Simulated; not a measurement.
# FH₃InOSi radical: a spread of methods and bases

How do the results and run time of FH₃InOSi radical respond when the settings are drawn wide?

Method: the settings change from run to run; program: unnamed code, Gaussian basis.

## Step 1: The geometry

An earlier PBE0-D4 in a triple-zeta def2 set relaxation fixed the geometry. In takes a core potential in def2 sets; no spin-orbit term is included.

SMILES `[F][In][O][SiH3]`, 7 atoms, charge 0, spin multiplicity 2.

Atoms are counted from 1 here; the program's logs count them from 0.

Bond lengths: F1–In2 1.963 Å, In2–O3 1.987 Å, O3–Si4 1.637 Å, Si4–H5 1.488 Å, Si4–H6 1.490 Å, Si4–H7 1.490 Å. Angles: F1–In2–O3 115.7°, In2–O3–Si4 134.9°, O3–Si4–H5 108.3°, O3–Si4–H6 111.6°, O3–Si4–H7 111.5°, H5–Si4–H6 108.7°, H5–Si4–H7 108.7°, H6–Si4–H7 107.9°.

Geometry (Å):

```xyz
7
FH3InOSi
F    -0.13345   -2.44746    1.82064
In   -0.76116   -2.24840   -0.02819
O    -0.47538   -0.46170   -0.84914
Si    0.18676    0.94872   -0.34622
H     0.07590    1.93704   -1.45270
H    -0.51816    1.48881    0.85050
H     1.62549    0.78298    0.00513
```

## Step 2: PBE-QIDH/def2-TZVPD

in.yaml

```yaml
crystal:
  periodic: [false, false, false]
  atoms:
    - {symbol: F, position_ang: [-0.133452, -2.447460, 1.820639]}
    - {symbol: In, position_ang: [-0.761155, -2.248398, -0.028194]}
    - {symbol: O, position_ang: [-0.475383, -0.461699, -0.849137]}
    - {symbol: Si, position_ang: [0.186765, 0.948724, -0.346218]}
    - {symbol: H, position_ang: [0.075902, 1.937041, -1.452696]}
    - {symbol: H, position_ang: [-0.518157, 1.488808, 0.850495]}
    - {symbol: H, position_ang: [1.625490, 0.782984, 0.005130]}
basis:
  gaussian: {orbitals: def2-TZVPD}
magnetization: {spin_polarized: true, initial_magnetization: 1}
hamiltonian: {xc: {name: PBE-QIDH}}
output: {forces: true}
```

Launch:

```bash
dft run in.yaml --threads 4 --pin off --events-out ev --progress --plain --max-ram 10444MiB
```

Log, cut to the lines that bear on the results:

```text
Functional definition: PBE-QIDH
  name "PBE-QIDH"
  cite "Brémond, Sancho-García, Pérez-Jiménez & Adamo, J. Chem. Phys. 141, 031101 (2014) doi:10.1063/1.4890314"
  cite "Perdew, Burke & Ernzerhof, Phys. Rev. Lett. 77, 3865 (1996) doi:10.1103/PhysRevLett.77.3865"
[...]
1506 factors; integrals over basis functions are off by at most 7.9e-4 eV
[...]
mean field -17842.74936570 eV, -655.7089449397 hartree, gradient 1.7e-6 eV, S^2 0.754835; 0 other end points of the search recorded, 0 dependent functions left out
11 core orbitals not correlated: weight in the atoms' cores, before any rotation towards them, 1.000 or more for the frozen orbitals, at most 0.000 for the correlated occupied ones
reference -17842.74938289 eV, -655.7089455713 hartree; 17, 16 occupied and 178, 179 virtual orbitals, 1506 factors
second order -26.71918416 eV of doubles, -0.00000000 eV of singles
[...]
Total energy: -17851.65577761 eV, -656.0362495403 hartree
Atom 0 at    -0.133452    -2.447460     1.820639 Å, force    -0.095042     0.046558    -0.295422 eV/Å
Atom 1 at    -0.761155    -2.248398    -0.028194 Å, force     0.130470     0.239182     0.137051 eV/Å
Atom 2 at    -0.475383    -0.461699    -0.849137 Å, force     0.040263    -0.150473     0.237992 eV/Å
Atom 3 at     0.186765     0.948724    -0.346218 Å, force    -0.011291     0.019428    -0.047047 eV/Å
Atom 4 at     0.075902     1.937041    -1.452696 Å, force     0.015182    -0.099982     0.121719 eV/Å
Atom 5 at    -0.518157     1.488808     0.850495 Å, force     0.063604    -0.061383    -0.117877 eV/Å
Atom 6 at     1.625490     0.782984     0.005130 Å, force    -0.143186     0.006669    -0.036415 eV/Å
Dipole moment:    -0.290801    -0.398735    -0.421285 e Å
```

Wall time 12 s (4 threads of Intel Xeon 6975P-C, shared host); peak memory 1.1 GiB.

Largest force 0.314 eV/Å, dipole 3.12 D, ⟨S²⟩ 0.755.

## Step 3: B3LYP5/STO-3G

in.yaml, as its differences from that of step 2:

```diff
@@ -11,5 +11,5 @@
 basis:
-  gaussian: {orbitals: def2-TZVPD}
+  gaussian: {orbitals: STO-3G}
 magnetization: {spin_polarized: true, initial_magnetization: 1}
-hamiltonian: {xc: {name: PBE-QIDH}}
+hamiltonian: {xc: {name: B3LYP5}}
 output: {forces: true}
```

Same command.

Log, cut to the lines that bear on the results:

```text
Functional definition: B3LYP5
  name "B3LYP5"
  cite "Stephens, Devlin, Chabalowski & Frisch, J. Phys. Chem. 98, 11623 (1994) doi:10.1021/j100096a001"
  cite "Becke, Phys. Rev. A 38, 3098 (1988) doi:10.1103/PhysRevA.38.3098"
  cite "Lee, Yang & Parr, Phys. Rev. B 37, 785 (1988) doi:10.1103/PhysRevB.37.785"
  cite "Vosko, Wilk & Nusair, Can. J. Phys. 58, 1200 (1980) doi:10.1139/p80-159"
[...]
646 factors; integrals over basis functions are off by at most 3.8e-5 eV
[...]
mean field -167214.55014646 eV, -6145.0213757896 hartree, gradient 4.4e-5 eV, S^2 0.754055; 0 other end points of the search recorded, 0 dependent functions left out
[...]
reference -167214.55033468 eV, -6145.0213827063 hartree; 42, 41 occupied and 7, 8 virtual orbitals, 646 factors
Total energy: -167214.55033468 eV, -6145.0213827063 hartree
Atom 0 at    -0.133452    -2.447460     1.820639 Å, force    -0.648224     0.214494    -1.916247 eV/Å
Atom 1 at    -0.761155    -2.248398    -0.028194 Å, force     1.160728     2.630975     0.757724 eV/Å
Atom 2 at    -0.475383    -0.461699    -0.849137 Å, force    -1.109649    -3.891633     0.503768 eV/Å
Atom 3 at     0.186765     0.948724    -0.346218 Å, force     0.790123     1.461951     0.795196 eV/Å
Atom 4 at     0.075902     1.937041    -1.452696 Å, force     0.100468    -0.507335     0.678100 eV/Å
Atom 5 at    -0.518157     1.488808     0.850495 Å, force     0.453199    -0.149852    -0.644925 eV/Å
Atom 6 at     1.625490     0.782984     0.005130 Å, force    -0.746646     0.241400    -0.173616 eV/Å
Dipole moment:    -0.089787    -0.212512    -0.050881 e Å
```

Run time: 0.7 s. Hardware: 4 threads of Intel Xeon 6975P-C, shared host.

Largest force 4.078 eV/Å, dipole 1.13 D, ⟨S²⟩ 0.754.

## Step 4: wB97/STO-3G

This run has finite nuclei, the search for lower states set to off.

in.yaml, as its differences from that of step 3:

```diff
@@ -11,5 +11,6 @@
 basis:
-  gaussian: {orbitals: STO-3G}
+  gaussian: {orbitals: STO-3G, nuclear_model: gaussian}
 magnetization: {spin_polarized: true, initial_magnetization: 1}
-hamiltonian: {xc: {name: B3LYP5}}
+hamiltonian: {xc: {name: wB97}}
+scf: {lower_state_search: off}
 output: {forces: true}
```

Launched as before.

Log, cut to the lines that bear on the results:

```text
Functional definition: wB97
  name "wB97"
  cite "Chai & Head-Gordon, J. Chem. Phys. 128, 084106 (2008) doi:10.1063/1.2834918"
  cite "Becke, J. Chem. Phys. 107, 8554 (1997) doi:10.1063/1.475007"
[...]
  # The coefficients of nought are those of the uniform gas.
[...]
      + integral(e_c_pw_opposite_spin*poly(b97_u_opposite, 1, cos1, cos2, cos3, cos4))
[...]
646 factors; integrals over basis functions are off by at most 3.8e-5 eV
177 factors; integrals over basis functions are off by at most 1.9e-6 eV
[...]
mean field -167230.99870183 eV, -6145.6258490501 hartree, gradient 3.5e-6 eV, S^2 0.754944; 0 other end points of the search recorded, 0 dependent functions left out
[...]
reference -167230.99869609 eV, -6145.6258488391 hartree; 42, 41 occupied and 7, 8 virtual orbitals, 646 factors
Total energy: -167230.99869609 eV, -6145.6258488391 hartree
Atom 0 at    -0.133452    -2.447460     1.820639 Å, force    -0.745842     0.250995    -2.208909 eV/Å
Atom 1 at    -0.761155    -2.248398    -0.028194 Å, force     1.333555     2.938195     0.945725 eV/Å
Atom 2 at    -0.475383    -0.461699    -0.849137 Å, force    -1.046624    -3.893311     0.672137 eV/Å
Atom 3 at     0.186765     0.948724    -0.346218 Å, force     0.724397     1.288105     0.774235 eV/Å
Atom 4 at     0.075902     1.937041    -1.452696 Å, force     0.115284    -0.614849     0.805590 eV/Å
Atom 5 at    -0.518157     1.488808     0.850495 Å, force     0.537319    -0.222511    -0.780590 eV/Å
Atom 6 at     1.625490     0.782984     0.005130 Å, force    -0.918091     0.253377    -0.208187 eV/Å
Dipole moment:    -0.095597    -0.225367    -0.055082 e Å
Checks for a lower state left out: stability, starts, cluster_reference, orbital_swaps, neighbouring_geometries, increment
```

Wall time 1.2 s (4 threads of Intel Xeon 6975P-C, shared host).

Largest force 4.087 eV/Å, dipole 1.21 D, ⟨S²⟩ 0.755.

## Step 5: r2SCAN/def2-mTZVP

Set apart from the defaults: restricted open-shell orbitals, atoms shaken by 0.08 Å, the search for lower states set to off.

in.yaml

```yaml
crystal:
  periodic: [false, false, false]
  atoms:
    - {symbol: F, position_ang: [-0.093848, -2.457135, 1.934778]}
    - {symbol: In, position_ang: [-0.749017, -2.181608, 0.046389]}
    - {symbol: O, position_ang: [-0.416538, -0.439753, -0.785672]}
    - {symbol: Si, position_ang: [0.062164, 0.948639, -0.246921]}
    - {symbol: H, position_ang: [0.082237, 1.881289, -1.441582]}
    - {symbol: H, position_ang: [-0.526641, 1.622051, 0.847014]}
    - {symbol: H, position_ang: [1.773372, 0.751506, 0.058463]}
basis:
  gaussian: {orbitals: def2-mTZVP}
magnetization: {spin_polarized: false, initial_magnetization: 1}
hamiltonian: {xc: {name: r2SCAN}}
scf: {lower_state_search: off}
output: {forces: true}
```

Launched as before.

Log, cut to the lines that bear on the results:

```text
Functional definition: r2SCAN
  name "r2SCAN"
  cite "Furness, Kaplan, Ning, Perdew & Sun, J. Phys. Chem. Lett. 11, 8208 (2020) doi:10.1021/acs.jpclett.0c02405"
  cite "Furness, Kaplan, Ning, Perdew & Sun, J. Phys. Chem. Lett. 11, 9248 (2020) doi:10.1021/acs.jpclett.0c03077"
  parent r2scan
[...]
1005 factors; their error is unknown
[...]
mean field -17866.10244645 eV, -656.5671548280 hartree, gradient 4.6e-6 eV, S^2 0.750000; 0 other end points of the search recorded, 0 dependent functions left out
[...]
reference -17866.10247005 eV, -656.5671556953 hartree; 28, 27 occupied and 82, 83 virtual orbitals, 1005 factors
Total energy: -17866.10247005 eV, -656.5671556953 hartree
Atom 0 at    -0.093848    -2.457135     1.934778 Å, force    -0.187047     0.127841    -0.523477 eV/Å
Atom 1 at    -0.749017    -2.181608     0.046389 Å, force    -0.025958    -1.182523     0.892478 eV/Å
Atom 2 at    -0.416538    -0.439753    -0.785672 Å, force    -1.389954    -1.794478    -0.918042 eV/Å
Atom 3 at     0.062164     0.948639    -0.246921 Å, force     5.164131     2.174119    -1.059722 eV/Å
Atom 4 at     0.082237     1.881289    -1.441582 Å, force    -0.240481    -0.095879     0.409897 eV/Å
Atom 5 at    -0.526641     1.622051     0.847014 Å, force    -0.909866     0.360540     1.290444 eV/Å
Atom 6 at     1.773372     0.751506     0.058463 Å, force    -2.410826     0.410380    -0.091577 eV/Å
Dipole moment:    -0.528661    -0.361890    -0.392478 e Å
Checks for a lower state left out: stability, starts, cluster_reference, orbital_swaps, neighbouring_geometries, increment
```

Run time: 1.2 s. Hardware: 4 threads of Intel Xeon 6975P-C, shared host.

Largest force 5.702 eV/Å, dipole 3.61 D.

## Step 6: r2SCAN50/def2-mTZVPP

This run has atoms shaken by 0.08 Å, D3(BJ) dispersion.

in.yaml

```yaml
crystal:
  periodic: [false, false, false]
  atoms:
    - {symbol: F, position_ang: [-0.222626, -2.525320, 1.932848]}
    - {symbol: In, position_ang: [-0.605255, -2.120694, -0.010887]}
    - {symbol: O, position_ang: [-0.518266, -0.490791, -0.749130]}
    - {symbol: Si, position_ang: [0.213358, 0.867495, -0.333424]}
    - {symbol: H, position_ang: [0.120159, 2.094074, -1.337209]}
    - {symbol: H, position_ang: [-0.540801, 1.566476, 0.810767]}
    - {symbol: H, position_ang: [1.673606, 0.770232, 0.091038]}
basis:
  gaussian: {orbitals: def2-mTZVPP}
magnetization: {spin_polarized: true, initial_magnetization: 1}
hamiltonian: {xc: {name: r2SCAN50}, dispersion: d3bj}
```

The command is unchanged.

Log, cut to the lines that bear on the results:

```text
Warning: the engine holds no damping parameters fitted to this dispersion correction and functional, so the run takes those fitted to r2scan50 beside the three-body term, which d3bj leaves out (hamiltonian.dispersion, under Limitations)
Functional definition: r2SCAN50
  name "r2SCAN50"
  cite "Bursch, Neugebauer, Ehlert & Grimme, J. Chem. Phys. 156, 134105 (2022) doi:10.1063/5.0086040"
  cite "Furness, Kaplan, Ning, Perdew & Sun, J. Phys. Chem. Lett. 11, 8208 (2020) doi:10.1021/acs.jpclett.0c02405"
  cite "Furness, Kaplan, Ning, Perdew & Sun, J. Phys. Chem. Lett. 11, 9248 (2020) doi:10.1021/acs.jpclett.0c03077"
  parent r2scan
[...]
1254 factors; integrals over basis functions are off by at most 1.4e-3 eV
[...]
mean field -17862.68089904 eV, -656.4414152798 hartree, gradient 2.0e-5 eV, S^2 0.754839; 0 other end points of the search recorded, 0 dependent functions left out
reference -17862.68091200 eV, -656.4414157561 hartree; 28, 27 occupied and 98, 99 virtual orbitals, 1254 factors
Total energy: -17862.73118150 eV, -656.4432631260 hartree
```

Wall time 2.4 s (4 threads of Intel Xeon 6975P-C, shared host); peak memory 0.46 GiB.

⟨S²⟩ 0.755.

## Step 7: HSE06/def2-SVP

This run has charge +1, multiplicity 1, D3(BJ) with three-body dispersion.

in.yaml

```yaml
crystal:
  periodic: [false, false, false]
  atoms:
    - {symbol: F, position_ang: [-0.133452, -2.447460, 1.820639]}
    - {symbol: In, position_ang: [-0.761155, -2.248398, -0.028194]}
    - {symbol: O, position_ang: [-0.475383, -0.461699, -0.849137]}
    - {symbol: Si, position_ang: [0.186765, 0.948724, -0.346218]}
    - {symbol: H, position_ang: [0.075902, 1.937041, -1.452696]}
    - {symbol: H, position_ang: [-0.518157, 1.488808, 0.850495]}
    - {symbol: H, position_ang: [1.625490, 0.782984, 0.005130]}
basis:
  gaussian: {orbitals: def2-SVP}
total_charge: 1
hamiltonian: {xc: {name: HSE06}, dispersion: d3bjatm}
output: {forces: true}
```

The command is unchanged.

Log, cut to the lines that bear on the results:

```text
Functional definition: HSE06
  name "HSE06"
  cite "Heyd, Scuseria & Ernzerhof, J. Chem. Phys. 118, 8207 (2003) doi:10.1063/1.1564060"
  cite "Krukau, Vydrov, Izmaylov & Scuseria, J. Chem. Phys. 125, 224106 (2006) doi:10.1063/1.2404663"
  cite "Heyd & Scuseria, J. Chem. Phys. 120, 7274 (2004) doi:10.1063/1.1668634"
  cite "Ernzerhof & Perdew, J. Chem. Phys. 109, 3313 (1998) doi:10.1063/1.476928"
  cite "Perdew, Burke & Ernzerhof, Phys. Rev. Lett. 77, 3865 (1996) doi:10.1103/PhysRevLett.77.3865"
  parent pbe
[...]
  # The whole range is PBE's own exchange, as in plane waves. The composition of these papers is wPBEh.
[...]
911 factors; integrals over basis functions are off by at most 1.1e-3 eV
87 factors; integrals over basis functions are off by at most 5.9e-7 eV
[...]
mean field -17840.83616012 eV, -655.6386359313 hartree, gradient 5.3e-5 eV, S^2 0.000000; 3 other end points of the search recorded, 0 dependent functions left out
[...]
reference -17840.83620685 eV, -655.6386376487 hartree; 27, 27 occupied and 60, 60 virtual orbitals, 911 factors
Total energy: -17840.94174222 eV, -655.6425160019 hartree
Atom 0 at    -0.133452    -2.447460     1.820639 Å, force    -0.489161    -0.546407    -0.817811 eV/Å
Atom 1 at    -0.761155    -2.248398    -0.028194 Å, force     0.940299     1.467956     1.200129 eV/Å
Atom 2 at    -0.475383    -0.461699    -0.849137 Å, force    -1.329596    -2.367371    -1.409457 eV/Å
Atom 3 at     0.186765     0.948724    -0.346218 Å, force     1.248620     1.792163     1.651272 eV/Å
Atom 4 at     0.075902     1.937041    -1.452696 Å, force    -0.230796    -0.119114    -0.474805 eV/Å
Atom 5 at    -0.518157     1.488808     0.850495 Å, force    -0.121267    -0.094431    -0.054274 eV/Å
Atom 6 at     1.625490     0.782984     0.005130 Å, force    -0.018100    -0.132795    -0.095054 eV/Å
Dipole moment:    -0.408829    -0.562768    -0.585770 e Å
```

It took 1 s on 4 threads of Intel Xeon 6975P-C, shared host.

Largest force 3.059 eV/Å.

## Step 8: LC-wPBE/def2-mTZVP

This run has multiplicity 4, restricted open-shell orbitals, a point charge of -1.00 e beside it, relativity set to scalar.

in.yaml, as its differences from that of step 7:

```diff
@@ -11,5 +11,5 @@
 basis:
-  gaussian: {orbitals: def2-SVP}
-total_charge: 1
-hamiltonian: {xc: {name: HSE06}, dispersion: d3bjatm}
+  gaussian: {orbitals: def2-mTZVP, point_charges: [{charge: -1.00, position_ang: [5.864, -0.651, -0.057]}]}
+magnetization: {spin_polarized: false, initial_magnetization: 3}
+hamiltonian: {xc: {name: LC-wPBE}, pseudopotentials: {relativity: scalar}}
 output: {forces: true}
```

Launched as before.

Log, cut to the lines that bear on the results:

```text
Functional definition: LC-wPBE
  name "LC-wPBE"
  cite "Vydrov & Scuseria, J. Chem. Phys. 125, 234109 (2006) doi:10.1063/1.2409292"
  cite "Heyd & Scuseria, J. Chem. Phys. 120, 7274 (2004) doi:10.1063/1.1668634"
  cite "Ernzerhof & Perdew, J. Chem. Phys. 109, 3313 (1998) doi:10.1063/1.476928"
  cite "Perdew, Burke & Ernzerhof, Phys. Rev. Lett. 77, 3865 (1996) doi:10.1103/PhysRevLett.77.3865"
  parent pbe
[...]
1005 factors; their error is unknown
401 factors; integrals over basis functions are off by at most 1.8e-5 eV
[...]
mean field -17876.01528978 eV, -656.9314451011 hartree, gradient 8.2e-7 eV, S^2 3.750000; 6 other end points of the search recorded, 0 dependent functions left out
[...]
reference -17876.01528979 eV, -656.9314451015 hartree; 29, 26 occupied and 81, 84 virtual orbitals, 1005 factors
Total energy: -17876.01528979 eV, -656.9314451015 hartree
Relativity: scalar
Atom 0 at    -0.133452    -2.447460     1.820639 Å, force     0.190770     0.176147     0.498285 eV/Å
Atom 1 at    -0.761155    -2.248398    -0.028194 Å, force    -1.084467    -3.928509     0.945338 eV/Å
Atom 2 at    -0.475383    -0.461699    -0.849137 Å, force     0.359176     2.184579    -1.509651 eV/Å
Atom 3 at     0.186765     0.948724    -0.346218 Å, force     0.971410     2.682392     0.103536 eV/Å
Atom 4 at     0.075902     1.937041    -1.452696 Å, force    -0.067387    -0.222706     0.147983 eV/Å
Atom 5 at    -0.518157     1.488808     0.850495 Å, force    -0.134528    -0.460327    -0.091598 eV/Å
Atom 6 at     1.625490     0.782984     0.005130 Å, force    -0.153252    -0.521304    -0.062493 eV/Å
Dipole moment:     0.439666     1.200621    -0.639277 e Å
```

It took 4.3 s on 4 threads of Intel Xeon 6975P-C, shared host.

Largest force 4.184 eV/Å, dipole 6.87 D.

## Step 9: wB97M-V/ANO-RCC-VTZP

in.yaml, as its differences from that of step 8:

```diff
@@ -11,5 +11,4 @@
 basis:
-  gaussian: {orbitals: def2-mTZVP, point_charges: [{charge: -1.00, position_ang: [5.864, -0.651, -0.057]}]}
-magnetization: {spin_polarized: false, initial_magnetization: 3}
-hamiltonian: {xc: {name: LC-wPBE}, pseudopotentials: {relativity: scalar}}
-output: {forces: true}
+  gaussian: {orbitals: ANO-RCC-VTZP}
+magnetization: {spin_polarized: true, initial_magnetization: 1}
+hamiltonian: {xc: {name: wB97M-V}}
```

Launched as before.

Log, cut to the lines that bear on the results:

```text
Functional definition: wB97M-V
  name "wB97M-V"
  cite "Mardirossian & Head-Gordon, J. Chem. Phys. 144, 214110 (2016) doi:10.1063/1.4952647"
  cite "Becke, J. Chem. Phys. 107, 8554 (1997) doi:10.1063/1.475007"
  cite "Vydrov & Van Voorhis, J. Chem. Phys. 133, 244103 (2010) doi:10.1063/1.3521275"
  # Of w^i u^j: cxij and so on, Table III.
[...]
  gx(w, u) = 1 - cx + cx01*u + cx10*w
  gss(w, u) = css00 + css04*u^4 + css10*w + css20*w^2 + css43*w^4*u^3
  gos(w, u) = cos00 + cos10*w + (cos20 + cos21*u)*w^2 + (cos60 + cos61*u)*w^6
[...]
      + integral(e_c_pw_mod_opposite_spin*gos(b97_w_opposite, b97_u_opposite)) + vv10(b, c)
1648 factors; their error is unknown
337 factors; integrals over basis functions are off by at most 1.0e-5 eV
[...]
mean field -172729.42024983 eV, -6347.6891139753 hartree, gradient 8.5e-5 eV, S^2 0.753416; 0 other end points of the search recorded, 0 dependent functions left out
reference -172729.42033088 eV, -6347.6891169537 hartree; 42, 41 occupied and 162, 163 virtual orbitals, 1648 factors
Total energy: -172729.42033088 eV, -6347.6891169537 hartree
Relativity: scalar
```

Wall time 14 s (4 threads of Intel Xeon 6975P-C, shared host); peak memory 1.5 GiB.

⟨S²⟩ 0.753.

## Step 10: The runs in one table

```
               level  charge  multiplicity               geometry  functions  energy (eV)   time
 PBE-QIDH/def2-TZVPD       0             2                relaxed        206   -17851.656   12 s
       B3LYP5/STO-3G       0             2                relaxed         49  -167214.550  0.7 s
         wB97/STO-3G       0             2                relaxed         49  -167230.999  1.2 s
   r2SCAN/def2-mTZVP       0             2                 shaken        110   -17866.102  1.2 s
r2SCAN50/def2-mTZVPP       0             2                 shaken        126   -17862.731  2.4 s
      HSE06/def2-SVP       1             1                relaxed         87   -17840.942    1 s
  LC-wPBE/def2-mTZVP       0             4  relaxed, point charge        110   -17876.015  4.3 s
wB97M-V/ANO-RCC-VTZP       0             2                relaxed        204  -172729.420   14 s
```

## Step 11: Results

| quantity | value |
| --- | --- |
| runs | 8 |
| quickest | B3LYP5/STO-3G, 0.7 s |
| slowest | wB97M-V/ANO-RCC-VTZP, 14 s |
| spread of total energies, same state and geometry | 154877.8 eV |
| dipole, same state and geometry | 1.13 to 3.12 D |

wB97M-V/ANO-RCC-VTZP took 19 times as long as B3LYP5/STO-3G. The jobs differ in tasks and options as well as level. The totals spread over 154878 eV; they can't be compared across methods or bases. Some of these runs are scalar-relativistic and others not, which shifts the totals of all-electron atoms past neon by several eV an atom and more; core potentials, where a basis has them, take the core out of the total altogether. At the PBE0-D4/def2-TZVP geometry and in the same state, the sound runs without point charges leave forces up to 4.09 eV/Å (wB97/STO-3G), against 5.7 eV/Å where the atoms were moved. At that geometry and state the dipole changes by 175 % between the lowest and highest value.
